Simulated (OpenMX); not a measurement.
**BIr in OpenMX: convergence with ElectronicTemperature**

Crystal: BIr.

```
Ir B
1.0
     3.04211    0.00000    0.00000
    -1.52105    2.63454    0.00000
     0.00000    0.00000    2.70297
Ir B
1 1
Direct
  0.65051 0.33660 0.94634
  0.97799 0.98548 0.53502
```

The cell comes from a database or a generator and needn't be the stable form of this composition.

The cell isn't the ideal one: atoms moved at random, drawn with an rms of 0.15 Å.

```yaml
Program: OpenMX 3.8.5
Task: convergence study
Functional: LDA
Potentials_or_basis: OpenMX 2013 LDA set, Ir7.0-s3p2d2, B7.0-s2p2, grid cutoff 400 Ry
k_mesh: 7 × 7 × 7
Occupations: fermi-dirac, width 0.25852 eV
Spin: no spin polarisation
```

These are the settings of the first run; the series varies ElectronicTemperature, with any setting tied to it.

Hardware: 1 thread of Arm Neoverse V1, on a shared host.

| ElectronicTemperature | energy less the tightest run, at zero smearing (meV/atom) | pressure (GPa) | largest force (eV/Å) | SCF cycles | CPU time (s) | peak memory (GiB) |
| --- | --- | --- | --- | --- | --- | --- |
| 3000 K | 1.40 | 6.44 | 1.815 | 15 | 84 | 0.65 |
| 2000 K | -0.22 | 6.03 | 1.809 | 15 | 84 | 0.65 |
| 1200 K | -0.53 | 5.83 | 1.801 | 15 | 84 | 0.65 |
| 800 K | -0.42 | 5.76 | 1.796 | 15 | 84 | 0.65 |
| 500 K | -0.29 | 5.73 | 1.792 | 15 | 85 | 0.65 |
| 300 K | -0.15 | 5.71 | 1.790 | 16 | 86 | 0.65 |
| 150 K | -0.04 | 5.70 | 1.789 | 16 | 85 | 0.65 |
| 75 K | 0.00 | 5.70 | 1.789 | 16 | 86 | 0.65 |

Against the tightest run, the energy stays within 1 meV/atom from 2000 K on; the pressure stays within 0.1 GPa from 800 K on; the largest force stays within 0.005 eV/Å from 500 K on. The tightest run that finished is the yardstick and may itself not be fully converged.

Caveat, for the tightest run too: the basis of atomic orbitals isn't converged, which shifts pressures, moduli and gaps. Spin-orbit coupling is left out, which matters for the levels of Ir.
